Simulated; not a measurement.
# DyAlB2: from a guess to a relaxed structure, part 3 of 4

Where does this trial cell of DyAlB2 go when cell and atoms are let free?

DFT PBE, scalar-relativistic, plane waves, PAW; 4f electrons in the core of a trivalent norm-conserving potential. The steps go on from the part before.

### 4 Coarse relaxation, continued

The end of the coarse run is made exact in the group found at a tolerance of 0.06 Å and reduced to its primitive cell.

input.yaml reads:

```yaml
crystal:
  lattice:
    - [3.6295949924, 0.0, 0.0]
    - [-1.8147974962, 3.1433214688, 0.0]
    - [0.0, 0.0, 6.4944102033]
  atoms:
    - { symbol: Dy, position: [0.6666666667, 0.3333333333, 0.0] }
    - { symbol: Al, position: [0.0, 0.0, 0.5] }
    - { symbol: B, position: [0.6666666667, 0.3333333333, 0.3808537722] }
    - { symbol: B, position: [0.6666666667, 0.3333333333, 0.6191462278] }
basis:
  ecutwfc: 630
kpoints:
  mp_grid: { grid: [6, 6, 4] }
hamiltonian:
  xc: pbe
  pseudopotentials:
    kind: paw
    paw: { Dy: "pseudopotentials/pbe/nc/lanthanide_3plus/Dy.nc.paw" }
scf:
  occupations: { method: gaussian, width: 0.1 }
  lower_state_search: "off"
output:
  forces: true
  stress: true
  eigenvalues: true
relax:
  adjacent_minimum: "off"
  f_tol: 0.04
  max_steps: 70
  cell: { stress_tol: 0.4 }
```

The run is started by

```console
> dft run input.yaml --threads 1 --pin off --max-ram 2560MiB --backend cpu --events-out ev --progress --plain --runs-dir out
```

Standard output:

```text
Warning: RAYON_NUM_THREADS=1 ignored (pool sized by the plan → 1); use --threads N
Dy: read from a norm-conserving record beside PAW files; such a site has no one-centre terms, and under a hybrid no exact exchange with its core (scaled_semilocal), whatever hamiltonian.pseudopotentials.frozen_core_exchange says
Engine: dft, x86_64-unknown-linux-gnu
Pseudopotentials: kind: paw
Pseudopotential: Dy, nc, valence charge 11, recommended cutoff 625.861884 eV (normal), <dir>
Pseudopotential: Al, paw, valence charge 3, recommended cutoff 420 eV (normal), Al.paw
Pseudopotential: B, paw, valence charge 3, recommended cutoff 420 eV (normal), B.paw
Functional definition: PBE
  parameter kappa = 0.804
  parameter beta = 0.06672455060314922
  exchange = pbe_x(kappa = kappa, mu = beta*pi^2/3)
  correlation = pbe_c(beta = beta)
Crystal: 4 atoms, lattice volume = 74.095 Å³
Basis set: ecut = 630 eV, 2697 PW (Γ), exchange–correlation on 60×60×108 points (8 copies of the dense FFT grid, shifted against one another)
Bands: 14, of which v1, the nominal top of the filled ones, is band 10 counted from 1 (9 counted from 0)
Symmetry: 12 space group operations
Space group: P-6m2 (ITA 187), of the structure as read, at distance tolerance 4.2e-5 Å
k-points: 21 of 144 (time reversal used)
Non-local potential: Dy, projectors of the file, l = 0: 2, l = 1: 2, l = 2: 2, l = 3: 1
Non-local potential: Al, projectors of the file, l = 0: 2, l = 1: 2, l = 2: 1
Non-local potential: B, projectors of the file, l = 0: 2, l = 1: 2, l = 2: 1
PAW form: soft (Blöchl's): semilocal exchange-correlation on the pseudo side does not see the compensation charge
PAW one-centre angular grid: Al, 110 points (default); XC on 64 Gauss nodes
PAW one-centre angular grid: B, 110 points (default); XC on 64 Gauss nodes
Initial density: superposition of atomic densities (chi_scale 0.1, normalization cell, long waves kept (reshape's long-wave potential 0.11 eV rms))
Initial wavefunctions: pseudopotential atomic-orbital guess
Functional: x = pbe(κ = 0.804, μ = 0.2195149727645171), c = pbe(β = 0.06672455060314922)
SCF iter   1: F=—  HF=-2030.996079 eV  |F-HF|=—  |Δ(HF+E_count)|=         —  Δρ=7.50e-2  dr2=9.00e0  ethr=3.10e-3  ⟨swp⟩=6.3  Hψ=1883  notcnv=0
preconditioner: auto → Kerker (q_TF=auto, 2.193 Å⁻¹)  [metal: Δε(μ)=0.055 eV  Ē_g=6.514 eV  σ=0.100 eV  W_gap=0.30  n_scr=10 (ndim 8)  ℏωp=14.9 eV  f_vac=0.000  D(μ)=1.42/eV (n_scr^D=2)]
SCF iter   2: F=—  HF=-2029.003712 eV  |F-HF|=—  |Δ(HF+E_count)|=    1.99e0  Δρ=3.07e-2  dr2=1.16e0  ethr=3.10e-3  ⟨swp⟩=3.2  Hψ=806  notcnv=0
SCF iter   3: F=—  HF=-2028.682908 eV  |F-HF|=—  |Δ(HF+E_count)|=   3.21e-1  Δρ=9.32e-3  dr2=1.28e-1  ethr=3.10e-3  ⟨swp⟩=2.8  Hψ=587  notcnv=0
SCF iter   4: F=—  HF=-2028.666145 eV  |F-HF|=—  |Δ(HF+E_count)|=   1.68e-2  Δρ=3.75e-3  dr2=2.32e-2  ethr=6.39e-4  ⟨swp⟩=3.1  Hψ=639  notcnv=0
SCF iter   5: F=—  HF=-2028.663785 eV  |F-HF|=—  |Δ(HF+E_count)|=   2.36e-3  Δρ=9.35e-4  dr2=1.52e-3  ethr=1.16e-4  ⟨swp⟩=2.6  Hψ=503  notcnv=0
SCF iter   6: F=—  HF=-2028.663989 eV  |F-HF|=—  |Δ(HF+E_count)|=   2.03e-4  Δρ=2.65e-4  dr2=1.14e-4  ethr=7.61e-6  ⟨swp⟩=2.4  Hψ=479  notcnv=0
SCF iter   7: F=—  HF=-2028.664010 eV  |F-HF|=—  |Δ(HF+E_count)|=   2.12e-5  Δρ=9.00e-5  dr2=2.08e-5  ethr=5.70e-7  ⟨swp⟩=2.7  Hψ=524  notcnv=0
SCF iter   8: F=—  HF=-2028.663997 eV  |F-HF|=—  |Δ(HF+E_count)|=   1.33e-5  Δρ=1.10e-5  dr2=1.19e-7  ethr=1.04e-7  ⟨swp⟩=2.0  Hψ=379  notcnv=0
SCF iter   9: F=-2028.663997 eV  HF=-2028.663997 eV  |F-HF|=2.12e-8  |Δ(HF+E_count)|=   9.26e-8  Δρ=4.76e-6  dr2=3.24e-8  ethr=5.00e-10  ⟨swp⟩=9.8  Hψ=2031  notcnv=0
SCF 1 converged in 9 iterations: F = -2028.663997 eV  dr2 = 3.24e-8
relax step   1: F+E_penalty+E_count = -2028.66399669 eV  Δ(F+E_penalty+E_count) = +0.000e0 eV  max|allowed force component| = 1.785e-1 eV/Å  Δτ_max = 0.0000 Å  P = +0.608 GPa  Ω = 74.095 Å³  (9 SCF iters, dr2 threshold 1.00e-7 eV, accepted)
Crystal: 4 atoms, lattice volume = 75.203 Å³
Initial density: handed on by an earlier stage of this run
Initial wavefunctions: those handed on with the density
iter 1 solved again at ethr=5.29e-5 eV; its pass at ethr=3.10e-3 eV (dr2=1.06e-2 eV) is discarded
SCF iter   1: F=—  HF=-2028.668551 eV  |F-HF|=—  |Δ(HF+E_count)|=         —  Δρ=2.44e-3  dr2=1.07e-2  ethr=5.29e-5  ⟨swp⟩=2.7  Hψ=2361  notcnv=0
preconditioner: auto → Kerker (q_TF=auto, 2.188 Å⁻¹)  [metal: Δε(μ)=0.084 eV  Ē_g=5.678 eV  σ=0.100 eV  W_gap=0.45  n_scr=10 (ndim 8)  ℏωp=14.8 eV  f_vac=0.000  D(μ)=3.21/eV (n_scr^D=34)]
SCF iter   2: F=—  HF=-2028.666852 eV  |F-HF|=—  |Δ(HF+E_count)|=   1.70e-3  Δρ=9.59e-4  dr2=1.04e-3  ethr=5.29e-5  ⟨swp⟩=1.4  Hψ=321  notcnv=0
preconditioner: auto → none  [insulator: Δε(μ)=0.104 eV  Ē_g=5.691 eV  σ=0.100 eV  W_gap=0.52  n_scr=10 (ndim 8)  ℏωp=14.8 eV  f_vac=0.000  D(μ)=2.75/eV (n_scr^D=22)  ε∞_Penn≈7.8]
SCF iter   3: F=—  HF=-2028.667340 eV  |F-HF|=—  |Δ(HF+E_count)|=   4.88e-4  Δρ=1.04e-3  dr2=5.65e-3  ethr=5.22e-6  ⟨swp⟩=3.2  Hψ=557  notcnv=0
SCF iter   4: F=—  HF=-2028.666690 eV  |F-HF|=—  |Δ(HF+E_count)|=   6.50e-4  Δρ=2.64e-4  dr2=7.35e-5  ethr=5.22e-6  ⟨swp⟩=2.6  Hψ=432  notcnv=0
SCF iter   5: F=—  HF=-2028.666671 eV  |F-HF|=—  |Δ(HF+E_count)|=   1.91e-5  Δρ=6.95e-5  dr2=6.41e-6  ethr=3.67e-7  ⟨swp⟩=2.9  Hψ=500  notcnv=0
SCF iter   6: F=—  HF=-2028.666669 eV  |F-HF|=—  |Δ(HF+E_count)|=   1.88e-6  Δρ=2.65e-5  dr2=1.19e-6  ethr=3.21e-8  ⟨swp⟩=2.7  Hψ=494  notcnv=0
SCF iter   7: F=-2028.666669 eV  HF=-2028.666669 eV  |F-HF|=3.79e-8  |Δ(HF+E_count)|=   2.07e-7  Δρ=6.57e-6  dr2=5.19e-8  ethr=2.00e-9  ⟨swp⟩=8.2  Hψ=1573  notcnv=0
SCF 2 converged in 7 iterations: F = -2028.666669 eV  dr2 = 5.19e-8
relax step   2: F+E_penalty+E_count = -2028.66666901 eV  Δ(F+E_penalty+E_count) = -2.672e-3 eV  max|allowed force component| = 7.613e-3 eV/Å  Δτ_max = 0.0106 Å  P = -0.338 GPa  Ω = 75.203 Å³  energy of the carried Pulay correction = -3.146e-4 eV  (7 SCF iters, dr2 threshold 4.00e-7 eV, accepted)
Crystal: 4 atoms, lattice volume = 74.886 Å³
iter 1 solved again at ethr=7.88e-6 eV; its pass at ethr=3.10e-3 eV (dr2=1.58e-3 eV) is discarded
SCF iter   1: F=—  HF=-2028.668034 eV  |F-HF|=—  |Δ(HF+E_count)|=         —  Δρ=9.33e-4  dr2=1.71e-3  ethr=7.88e-6  ⟨swp⟩=2.4  Hψ=2187  notcnv=0
preconditioner: auto → Kerker (q_TF=auto, 2.189 Å⁻¹)  [metal: Δε(μ)=0.075 eV  Ē_g=5.707 eV  σ=0.100 eV  W_gap=0.38  n_scr=10 (ndim 8)  ℏωp=14.9 eV  f_vac=0.000  D(μ)=2.68/eV (n_scr^D=22)]
SCF iter   2: F=—  HF=-2028.667772 eV  |F-HF|=—  |Δ(HF+E_count)|=   2.62e-4  Δρ=2.80e-4  dr2=9.53e-5  ethr=7.88e-6  ⟨swp⟩=1.4  Hψ=322  notcnv=0
SCF iter   3: F=—  HF=-2028.667751 eV  |F-HF|=—  |Δ(HF+E_count)|=   2.03e-5  Δρ=1.31e-4  dr2=2.20e-5  ethr=4.77e-7  ⟨swp⟩=2.6  Hψ=499  notcnv=0
SCF iter   4: F=—  HF=-2028.667748 eV  |F-HF|=—  |Δ(HF+E_count)|=   3.88e-6  Δρ=6.13e-5  dr2=6.75e-6  ethr=1.10e-7  ⟨swp⟩=2.9  Hψ=505  notcnv=0
SCF iter   5: F=—  HF=-2028.667746 eV  |F-HF|=—  |Δ(HF+E_count)|=   1.12e-6  Δρ=1.78e-5  dr2=4.13e-7  ethr=2.00e-9  ⟨swp⟩=7.2  Hψ=1870  notcnv=0
SCF iter   6: F=-2028.667746 eV  HF=-2028.667746 eV  |F-HF|=1.57e-9  |Δ(HF+E_count)|=   6.12e-8  Δρ=3.14e-6  dr2=9.91e-9  ethr=2.00e-9  ⟨swp⟩=5.1  Hψ=1053  notcnv=0
SCF 3 converged in 6 iterations: F = -2028.667746 eV  dr2 = 9.91e-9
relax step   3: F+E_penalty+E_count = -2028.66774634 eV  Δ(F+E_penalty+E_count) = -1.077e-3 eV  max|allowed force component| = 1.105e-2 eV/Å  Δτ_max = 0.0026 Å  P = -0.018 GPa  Ω = 74.886 Å³  energy of the carried Pulay correction = -2.249e-4 eV  (6 SCF iters, dr2 threshold 4.00e-7 eV, accepted)
Initial wavefunctions: pseudopotential atomic-orbital guess (no wavefunctions were taken with the density)
iter 1 solved again at ethr=1.81e-7 eV; its pass at ethr=3.10e-3 eV (dr2=3.61e-5 eV) is discarded
SCF iter   1: F=—  HF=-2028.668010 eV  |F-HF|=—  |Δ(HF+E_count)|=         —  Δρ=2.27e-5  dr2=4.83e-8  ethr=1.81e-7  ⟨swp⟩=5.4  Hψ=3143  notcnv=0
preconditioner: auto → Kerker (q_TF=auto, 2.189 Å⁻¹)  [metal: Δε(μ)=0.070 eV  Ē_g=5.702 eV  σ=0.100 eV  W_gap=0.37  n_scr=10 (ndim 8)  ℏωp=14.9 eV  f_vac=0.000  D(μ)=2.91/eV (n_scr^D=22)]
SCF iter   2: F=—  HF=-2028.667999 eV  |F-HF|=—  |Δ(HF+E_count)|=   1.12e-5  Δρ=1.20e-5  dr2=1.25e-8  ethr=2.41e-10  ⟨swp⟩=3.8  Hψ=708  notcnv=0
SCF iter   3: F=—  HF=-2028.667999 eV  |F-HF|=—  |Δ(HF+E_count)|=   2.96e-8  Δρ=1.55e-6  dr2=4.12e-9  ethr=6.23e-11  ⟨swp⟩=2.8  Hψ=603  notcnv=0
SCF iter   4: F=-2028.667999 eV  HF=-2028.667999 eV  |F-HF|=2.21e-10  |Δ(HF+E_count)|=  1.40e-10  Δρ=5.82e-7  dr2=6.23e-10  ethr=1.28e-11  ⟨swp⟩=8.6  Hψ=1616  notcnv=0
SCF 4 converged in 4 iterations: F = -2028.667999 eV  dr2 = 6.23e-10
relax step   4: F+E_penalty+E_count = -2028.66799913 eV  Δ(F+E_penalty+E_count) = -2.528e-4 eV  max|allowed force component| = 1.118e-2 eV/Å  Δτ_max = 0.0000 Å  P = -0.012 GPa  Ω = 74.886 Å³  stress off target by 2.95e-2 GPa  SCF on the basis re-selected at this cell (its energy is not comparable with the rows above)  (4 SCF iters)
basis re-selected at this cell: Δ(F+E_penalty+E_count) = -2.528e-4 eV, ΔP = +0.007 GPa vs the last step (what re-selecting the basis moved, of the pressure what is left beyond the Pulay correction that the steps carried, after the strain that the cell walked since its last selection, with what the two solves' SCF thresholds leave and, on support functions, any second-order correction that the steps lacked; it is no measure of the basis error at this ecutwfc). This SCF's stress stands 2.95e-2 GPa from its target on what of the cell is left free (relax.cell.stress_tol is 4.00e-1 GPa) and its largest allowed force component is 1.12e-2 eV/Å (relax.f_tol is 4.00e-2 eV/Å): within both
SCF converged after 4 iterations
Free energy (F): -2028.667999 eV
Harris-Foulkes:  -2028.667999 eV  (|F-HF|=2.21e-10)
Internal energy: -2028.653457 eV  (E = F + TS)
E sigma→0 (E₀):  -2028.660728 eV
Entropy (-TS):   -0.014543 eV (-3.636 meV/atom)
Fermi energy:    6.769028 eV
--- Per-component energies (eV) ---
  E_band       = -140.918859
  E_kinetic    = 402.242904
  E_local      = -765.582787  (includes V_loc(G=0)·N_el)
  E_nonlocal   = 59.306465
  E_hartree    = 237.159067
  E_xc         = -398.785290
  E_vxc        = -302.071778  (∫ρ·V_xc dr)
  E_paw        = -624.678525  (= ΣΔE_a)
  E_vpaw       = -9.131665  (= ΣTr[D̂ρ^β])
  E_aug_tail   = -0.000001  (compensation charges beyond the density's cutoff)
  E_ewald      = -938.315290
  E_smearing   = -0.014543  (= −TS)
  E_closure    = 0.000000  (closes the sum)
  Σ components = -2028.667999   (vs F -2028.667999, Δ=0.00e0)
--- Forces (eV/Å), atoms counted from 1 ---
  atom   1  Dy     0.00000000     0.00000000     0.00000000
  atom   2  Al     0.00000000     0.00000000     0.00000000
  atom   3  B      0.00000000    -0.00000000     0.01118500
  atom   4  B      0.00000000    -0.00000000    -0.01118500
  max |Σ_I F_I| component: 7.05e-17 eV/Å
--- Stress (GPa, compression-positive) ---
       -0.002515       0.000000       0.000000
        0.000000      -0.002515       0.000000
        0.000000       0.000000      -0.029527
  P = ⅓ Tr σ = -0.0115 GPa (-0.115 kbar)
--- Band table (eV; the first three rows and the last of 21) ---
  k-point 0: bands = ["-40.5909", "-16.2858", "-16.2858", "-16.2059", "-3.9293", "2.4072", "3.1607", "5.5916", "6.0935", "6.0935", "9.0041", "9.0041", "10.0487", "10.0487"]
  k-point 1: bands = ["-40.5909", "-16.2858", "-16.2858", "-16.2064", "-3.8731", "1.5450", "4.2025", "5.5798", "6.0275", "6.0275", "9.0125", "9.0125", "10.5253", "10.5253"]
  k-point 2: bands = ["-40.5909", "-16.2857", "-16.2857", "-16.2069", "-3.8137", "1.0901", "4.8830", "5.5347", "5.9665", "5.9665", "9.0226", "9.0226", "11.5616", "11.5751"]
  k-point 20: bands = ["-40.5611", "-16.5674", "-16.5670", "-16.1383", "-1.8545", "1.6133", "2.7981", "3.4811", "6.1191", "7.0232", "7.4817", "8.9736", "9.1291", "9.1560"]
--- Relaxed structure (3 steps of the walk, 3 accepted, 1 SCFs on fresh bases) ---
  F+E_penalty+E_count = -2028.66799913 eV   max|allowed force component| = 1.118e-2 eV/Å   (the final SCF, on the basis selected at the relaxed cell)
  cell:  # Å, volume = 74.8855 Å³
    - [3.634484753281912, 0.0, 0.0]
    - [-1.817242376640956, 3.147556126009354, 0.0]
    - [0.0, 0.0, 6.546081877438746]
  atoms:
    - { symbol: Dy, position: [0.6666666666666666, 0.3333333333333333, 6.677756030468106e-20] }
    - { symbol: Al, position: [-3.469446951953615e-17, -4.748466619464067e-34, 0.5] }
    - { symbol: B, position: [0.6666666666666666, 0.3333333333333333, 0.38209184374297084] }
    - { symbol: B, position: [0.6666666666666666, 0.3333333333333333, 0.617908156257029] }
```

Run time: 43 s. Hardware: 1 thread of Intel Xeon at 2.50GHz (Skylake/Cascade Lake), shared host; peak memory 0.35 GiB.

Relaxation path:

```
step  E - E(step 1) (eV/cell)  largest force component (eV/Å)  pressure (GPa)  volume (Å³)
   1                   0.0000                          0.1785            0.61        74.09
   2                  -0.0027                          0.0076           -0.34        75.20
   3                  -0.0037                          0.0111           -0.02        74.89
   4                  -0.0040                          0.0112           -0.01        74.89
```

Step 1 is the start. Step 4 repeats the geometry before it on a plane-wave basis chosen anew for that cell, so its energy need not be comparable with the rows above.

|  | before | after | change |
| --- | --- | --- | --- |
| a (Å) | 3.630 | 3.634 | +0.1 % |
| b (Å) | 3.630 | 3.634 | +0.1 % |
| c (Å) | 6.494 | 6.546 | +0.8 % |
| volume (Å³/atom) | 18.52 | 18.72 | +1.1 % |
| shortest distance (Å) | 1.548 | 1.544 | -0.3 % |
| space group (0.01 Å) | P-6m2 | P-6m2 | same |

The run keeps the 12 symmetry operations of the start, so it could not have lowered the symmetry.

(Part 3 of 4 ends here.)
